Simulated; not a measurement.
# MgS: response to strain

Aim: deform MgS (equal xx and yy strain of +1 %) and compute stress, forces and field gradients with LAPW, PAW and all-electron datasets made for the crystal.

Program: an electronic-structure code. Level of theory: DFT PBE, scalar-relativistic. These are calculated values, not measurements.

### Step 1. The structure to begin with

Symmetry: Fm-3m, No. 225, cubic system. Conventional cell: a = 5.203 Å, b = 5.203 Å, c = 5.203 Å, α = 90.00°, β = 90.00°, γ = 90.00°. Mg (site symmetry m-3m) has 6 S at 2.60 Å as nearest neighbours. S (site symmetry m-3m) is surrounded by 6 Mg at 2.60 Å.

As a file:

```xyz
2
Lattice="0.0000 2.6017 2.6016 2.6017 0.0000 2.6016 2.6017 2.6017 0.0000" Properties=species:S:1:pos:R:3 pbc="T T T"
Mg    0.0000    0.0000    0.0000
S     2.6017    2.6017    2.6016
```

Atoms are numbered in the order of the input: Mg1, S2.

### Step 2. After the deformation

Space group Fm-3m before, I4/mmm after.

### Step 3. LAPW, all electrons

Contents of input.yaml:

```yaml
crystal:
  lattice:
    - [0.0, 2.6276665, 2.60165]
    - [2.6276665, 0.0, 2.60165]
    - [2.6276665, 2.6276665, 0.0]
  atoms:
    - { symbol: Mg, position: [0.0, 0.0, 0.0] }
    - { symbol: S, position: [0.5, 0.5, 0.5] }
kpoints:
  mp_grid: { grid: [8, 8, 8] }
  band_path:
    path:
      - [0.0, 0.0, 0.0]
      - [0.0, 0.5, 0.5]
      - [0.25, 0.75, 0.5]
      - [0.0, 0.5, 0.0]
      - [0.0, 0.0, 0.0]
      - [0.5, 0.5, 0.0]
      - [0.3775125, 0.6224875, 0.0]
      - [-0.3775125, 0.3775125, 0.0]
      - [0.0, 0.0, 0.0]
    npoints: 5
scf:
  occupations: { method: fermi_dirac, width: 0.01 }
hamiltonian:
  xc: pbe
  pseudopotentials: { kind: all_electron, lapw: { basis_error: 0.00025 } }
output:
  forces: true
  stress: true
  eigenvalues: true
```

Command:

```console
$ dft run input.yaml --threads 1 --pin off --max-ram 3072MiB --backend cpu --events-out ev --progress --plain --runs-dir out
```

Standard output (excerpt; [...] marks lines left out):

```text
LAPW: plane waves up to 7.541 Å⁻¹, error target 2.5e-4 eV per atom; small_component_spin mean_spin; Mg in spheres of 1.326 Å, 10 of its electrons in bands, Dirac shells []; S in spheres of 1.276 Å, 14 of its electrons in bands, Dirac shells []
[...]
Pseudopotentials: kind: all_electron
Pseudopotential: Mg, LAPW, valence charge 10, Koelling and Harmon's equation, gaussian nucleus
Pseudopotential: S, LAPW, valence charge 14, Koelling and Harmon's equation, gaussian nucleus
Functional definition: PBE
[...]
Crystal: 2 atoms, lattice volume = 35.927 Å³
Basis set: ecut = 216.66066410345402 eV, 259 PW (Γ), exchange–correlation at level 2
Bands: 16, of which v1, the nominal top of the filled ones, is band 12 counted from 1 (11 counted from 0)
Symmetry: 16 space group operations
Space group: I4/mmm (ITA 139), of the structure as read, at distance tolerance 3.3e-5 Å
k-points: 59 of 512
[...]
SCF iter   1: F=—  HF=-16317.348717 eV  |F-HF|=—  |Δ(HF+E_count)|=         —  Δρ=4.00e-2  dr2=1.02e0  ethr=4.24e-3  ⟨swp⟩=2.0  Hψ=6615  notcnv=0
[...]
the basis was enlarged: its passes take 616.8 KiB over the memory plan, 1 of 1 planned eigensolver slots
[...]
SCF iter   7: F=-16316.943259 eV  HF=-16316.943259 eV  |F-HF|=7.04e-10  |Δ(HF+E_count)|=   4.92e-8  Δρ=1.15e-6  dr2=2.99e-10  ethr=7.10e-11  ⟨swp⟩=3.0  Hψ=2725  notcnv=0
[...]
NSCF: frozen V_eff on 41 k-points
SCF converged after 7 iterations
Free energy (F): -16316.943259 eV
[...]
E sigma→0 (E₀):  -16316.943259 eV
Fermi energy:    7.836229 eV
[...]
--- Forces (eV/Å), atoms counted from 1 ---
  atom   1  Mg    -0.00000000    -0.00000000     0.00000000
  atom   2  S      0.00000000    -0.00000000    -0.00000000
[...]
--- Stress (GPa, compression-positive) ---
       -0.655306       0.000000      -0.000000
        0.000000      -0.655306      -0.000000
       -0.000000      -0.000000       0.302684
  P = ⅓ Tr σ = -0.3360 GPa (-3.360 kbar)
--- Band table (eV; the first three rows and the last of 59) ---
  k-point 0: bands = ["-197.2998", "-142.0651", "-142.0651", "-142.0651", "-68.2921", "-35.0459", "-35.0459", "-35.0430", "-6.0839", "6.4398", "6.4840", "6.4840", "10.0329", "14.3686", "14.3686", "14.4697"]
[...]
```

Wall time 9.6 s (1 thread of Arm Neoverse V1, shared host); peak memory 0.3 GiB.

This run gives: pressure -0.34 GPa; gap 2.70 eV, indirect from Γ to M.

### Step 4. PAW on the default files

Contents of input.yaml:

```yaml
crystal:
  lattice:
    - [0.0, 2.6276665, 2.60165]
    - [2.6276665, 0.0, 2.60165]
    - [2.6276665, 2.6276665, 0.0]
  atoms:
    - { symbol: Mg, position: [0.0, 0.0, 0.0] }
    - { symbol: S, position: [0.5, 0.5, 0.5] }
kpoints:
  mp_grid: { grid: [8, 8, 8] }
scf:
  occupations: { method: fermi_dirac, width: 0.01 }
hamiltonian:
  xc: pbe
  pseudopotentials: { kind: paw }
output:
  forces: true
  stress: true
  eigenvalues: true
  efg: { contact_densities: true }
```

Command:

```console
$ dft run input.yaml --threads 1 --pin off --max-ram 3072MiB --backend cpu --events-out ev --progress --plain --runs-dir out
```

Standard output (excerpt; [...] marks lines left out):

```text
[...]
Pseudopotentials: kind: paw
Pseudopotential: Mg, paw, valence charge 10, recommended cutoff 420 eV (normal)
Pseudopotential: S, paw, valence charge 6, recommended cutoff 420 eV (normal)
Functional definition: PBE
[...]
Crystal: 2 atoms, lattice volume = 35.927 Å³
Basis set: ecut = 420 eV, 725 PW (Γ), exchange–correlation on 50×50×50 points (8 copies of the dense FFT grid, shifted against one another)
Bands: 12, of which v1, the nominal top of the filled ones, is band 8 counted from 1 (7 counted from 0)
Symmetry: 16 space group operations
Space group: I4/mmm (ITA 139), of the structure as read, at distance tolerance 3.3e-5 Å
k-points: 59 of 512
[...]
SCF iter   1: F=—  HF=-2828.747994 eV  |F-HF|=—  |Δ(HF+E_count)|=         —  Δρ=3.85e-4  dr2=3.27e-5  ethr=1.77e-3  ⟨swp⟩=7.5  Hψ=4499  notcnv=0
[...]
Fermi energy:    7.529644 eV
[...]
--- Forces (eV/Å), atoms counted from 1 ---
  atom   1  Mg     0.00000000     0.00000000     0.00000000
  atom   2  S      0.00000000    -0.00000000    -0.00000000
[...]
--- Stress (GPa, compression-positive) ---
       -0.644033       0.000000      -0.000000
        0.000000      -0.644033      -0.000000
       -0.000000      -0.000000       0.310297
  P = ⅓ Tr σ = -0.3259 GPa (-3.259 kbar)
--- PAW observables at the nuclei: V_zz in 10²¹ V/m², potentials from the cell's mean, atoms counted from 1 ---
  atom   1  Mg V_zz =    -0.165417   η = 0.0000   by run symmetry: allowed
            electrostatic potential = -1100.680912 V   contact ρ = 7796.594857 e/Å³
  atom   2  S  V_zz =    -0.046320   η = 0.0000   by run symmetry: allowed
            electrostatic potential = -1633.202125 V   contact ρ = 19764.065803 e/Å³
--- Band table (eV; the first three rows and the last of 59) ---
  k-point 0: bands = ["-68.6013", "-35.3540", "-35.3540", "-35.3509", "-6.3934", "6.1314", "6.1757", "6.1757", "9.7287", "14.0564", "14.0564", "14.1574"]
[...]
```

Run time: 2.4 s. Hardware: 1 thread of Arm Neoverse V1, shared host; peak memory 0.3 GiB.

Read from it: pressure -0.33 GPa; gap on the k mesh 2.70 eV; Vzz Mg1 -0.17 (η = 0.00), S2 -0.05 (η = 0.00) (10²¹ V/m²).

### Step 5. All-electron PAW on datasets made for the crystal

input.yaml, as its differences from that of step 4:

```diff
@@ -14,3 +14,3 @@
   xc: pbe
-  pseudopotentials: { kind: paw }
+  pseudopotentials: { kind: all_electron, datasets: crystal }
 output:
```

Command:

```console
$ dft run input.yaml --threads 1 --pin off --max-ram 3072MiB --backend cpu --events-out ev --progress --plain --runs-dir out
```

Standard output (excerpt; [...] marks lines left out):

```text
[...]
Pseudopotentials: kind: all_electron
Pseudopotential: Mg, paw, valence charge 10, recommended cutoff 200 eV (normal), Koelling and Harmon's equation, gaussian nucleus
Pseudopotential: S, paw, valence charge 6, recommended cutoff 200 eV (normal), Koelling and Harmon's equation, gaussian nucleus
Functional definition: PBE
[...]
Crystal: 2 atoms, lattice volume = 35.927 Å³
Basis set: ecut = 200 eV, 259 PW (Γ), exchange–correlation on 36×36×36 points (8 copies of the dense FFT grid, shifted against one another)
Bands: 8, of which v1, the nominal top of the filled ones, is band 4 counted from 1 (3 counted from 0)
Symmetry: 16 space group operations
Space group: I4/mmm (ITA 139), of the structure as read, at distance tolerance 3.3e-5 Å
k-points: 59 of 512
[...]
--- Forces (eV/Å), atoms counted from 1 ---
  atom   1  Mg    -0.00000000     0.00000000     0.00000000
  atom   2  S      0.00000000    -0.00000000    -0.00000000
[...]
--- Stress (GPa, compression-positive) ---
       -0.656365       0.000000      -0.000000
        0.000000      -0.656365      -0.000000
       -0.000000      -0.000000       0.302062
  P = ⅓ Tr σ = -0.3369 GPa (-3.369 kbar)
  It holds what live shells' own plane waves past their cutoff add
--- PAW observables at the nuclei: V_zz in 10²¹ V/m², potentials from the cell's mean, atoms counted from 1 ---
  atom   1  Mg V_zz =    -0.169492   η = 0.0000   by run symmetry: allowed
            electrostatic potential = -1100.685553 V   contact ρ = 7800.982110 e/Å³
  atom   2  S  V_zz =    -0.046419   η = 0.0000   by run symmetry: allowed
            electrostatic potential = -1633.011593 V   contact ρ = 19782.164962 e/Å³
--- Band table (eV; the first three rows and the last of 59) ---
  k-point 0: bands = ["-6.0840", "6.4397", "6.4839", "6.4839", "10.0329", "14.3685"]
[...]
```

Wall time 3.6 s (1 thread of Arm Neoverse V1, shared host); peak memory 0.38 GiB.

Read from it: pressure -0.34 GPa; gap on the k mesh 2.70 eV; Vzz Mg1 -0.17 (η = 0.00), S2 -0.05 (η = 0.00) (10²¹ V/m²).

### Step 6. Stress and forces compared

Stress (GPa, compression positive):

```
          method     xx     yy    zz    yz    xz    xy
            LAPW  -0.66  -0.66  0.30  0.00  0.00  0.00
             PAW  -0.64  -0.64  0.31  0.00  0.00  0.00
crystal datasets  -0.66  -0.66  0.30  0.00  0.00  0.00
```

```
          method  pressure (GPa)  gap on the k mesh (eV)  Vzz Mg1 (10²¹ V/m²)  Vzz S2 (10²¹ V/m²)  SCF cycles, all passes
            LAPW           -0.34                    2.70                    –                   –                       7
             PAW           -0.33                    2.70                -0.17               -0.05                       7
crystal datasets           -0.34                    2.70                -0.17               -0.05                       7
```

### Step 7. Summary of results

```
                                 quantity                                              value
                                 pressure  LAPW -0.34, PAW -0.33, crystal datasets -0.34 GPa
largest shear or deviatoric stress (LAPW)                                           0.64 GPa
```

The largest part of the stress beyond the pressure is 0.64 GPa in size, in the zz component; the atoms are carried along and not relaxed. No run of the undeformed cell stands beside it, so the pressure holds what the given cell had before the change. PAW: stress within 0.01 GPa of LAPW. Crystal datasets: stress within 0.01 GPa of LAPW.
